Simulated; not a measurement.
# Ga3BSb2: what a guessed cell relaxes into

Aim: relax a trial structure of Ga3BSb2 and see where it ends.

Computed with an electronic-structure code (DFT PBE, scalar-relativistic, plane waves, PAW, unless a step's input says otherwise).

## (1) The starting structure

It takes space group P4/mmm (No. 123, tetragonal). The conventional cell has a = 3.386 Å, b = 3.386 Å, c = 10.124 Å, α = 90.00°, β = 90.00°, γ = 90.00°. Around Ga (site symmetry 4mm) lie 4 Sb at 2.84 Å and 4 B at 3.03 Å and 1 Ga at 3.20 Å. Ga (site symmetry 4/mmm) is surrounded by 8 Sb at 2.92 Å and 2 Ga at 3.20 Å. 

Structure file:

```cif
data_structure
_symmetry_space_group_name_H-M 'P4/mmm'
_symmetry_Int_Tables_number 123
_cell_length_a 3.3862
_cell_length_b 3.3862
_cell_length_c 10.1238
_cell_angle_alpha 90.000
_cell_angle_beta 90.000
_cell_angle_gamma 90.000
_cell_volume 116.08
loop_
_atom_site_label
_atom_site_type_symbol
_atom_site_symmetry_multiplicity
_atom_site_Wyckoff_symbol
_atom_site_fract_x
_atom_site_fract_y
_atom_site_fract_z
_atom_site_occupancy
Ga1 Ga 2 h 0.50000 0.50000 0.18374 1
Ga2 Ga 1 d 0.50000 0.50000 0.50000 1
B1 B 1 a 0.00000 0.00000 0.00000 1
Sb1 Sb 2 g 0.00000 0.00000 0.33426 1
```

Recipe of the guess: species swapped into a database cell of Al3Ni2Pt (P4/mmm, No. 123), with Ga on the Al sites, Sb on the Ni sites and B on the Pt sites. Its size is a rough estimate.

## (2) Probe: one point on a coarse mesh

File input.yaml:

```yaml
crystal:
  lattice:
    - [3.38620066, 0.0, 0.0]
    - [0.0, 3.38620066, 0.0]
    - [0.0, 0.0, 10.12375201]
  atoms:
    - { symbol: Ga, position: [0.5, 0.5, 0.183745] }
    - { symbol: Ga, position: [0.5, 0.5, 0.5] }
    - { symbol: Ga, position: [0.5, 0.5, 0.816255] }
    - { symbol: B, position: [0.0, 0.0, 0.0] }
    - { symbol: Sb, position: [0.0, 0.0, 0.33426499] }
    - { symbol: Sb, position: [0.0, 0.0, 0.66573501] }
basis:
  ecutwfc: 420
kpoints:
  mp_grid: { grid: [6, 6, 2] }
hamiltonian:
  xc: pbe
scf:
  occupations: { method: gaussian, width: 0.1 }
  lower_state_search: "off"
output:
  forces: true
  stress: true
  eigenvalues: true
```

Command:

```bash
$ dft run input.yaml --threads 1 --pin off --max-ram 2560MiB --backend cpu --events-out ev --progress --plain --runs-dir out
```

Standard output (excerpt; [...] marks lines left out):

```text
Warning: RAYON_NUM_THREADS=1 ignored (pool sized by the plan → 1); use --threads N
[...]
Pseudopotentials: kind: paw
Pseudopotential: Ga, paw, valence charge 13, recommended cutoff 420 eV (normal), Ga.paw
Pseudopotential: B, paw, valence charge 3, recommended cutoff 420 eV (normal), B.paw
Pseudopotential: Sb, paw, valence charge 15, recommended cutoff 420 eV (normal), Sb.paw
Functional definition: PBE
[...]
Crystal: 6 atoms, lattice volume = 116.083 Å³
Basis set: ecut = 420 eV, 2277 PW (Γ), exchange–correlation on 48×48×144 points (8 copies of the dense FFT grid, shifted against one another)
Bands: 44, of which v1, the nominal top of the filled ones, is band 36 counted from 1 (35 counted from 0)
Symmetry: 16 space group operations
[...]
SCF converged after 8 iterations
Free energy (F): -24468.690067 eV
[...]
E sigma→0 (E₀):  -24468.681639 eV
Entropy (-TS):   -0.016857 eV (-2.810 meV/atom)
Fermi energy:    10.807920 eV
[...]
--- Forces (eV/Å), atoms counted from 1 ---
  atom   1  Ga    -0.00000000     0.00000000    -1.86299373
  atom   2  Ga     0.00000000     0.00000000     0.00000000
  atom   3  Ga    -0.00000000     0.00000000     1.86299373
  atom   4  B     -0.00000000     0.00000000     0.00000000
  atom   5  Sb     0.00000000     0.00000000    -0.16329526
  atom   6  Sb     0.00000000     0.00000000     0.16329526
[...]
--- Stress (GPa, compression-positive) ---
        9.466501       0.000000       0.000000
        0.000000       9.466501       0.000000
        0.000000       0.000000       4.743515
  P = ⅓ Tr σ = 7.8922 GPa (78.922 kbar)
--- Band table (eV; the first three rows and the last of 20) ---
[...]
```

Wall time 3.1 s (1 thread of AMD EPYC 9R45 (Zen 5), shared host); peak memory 0.48 GiB.

From the probe: pressure 7.9 GPa, largest force 1.86 eV/Å, gap on this mesh none (metal). A guess like this is first relaxed loosely on the coarse mesh.

[end of part 1 of 3]
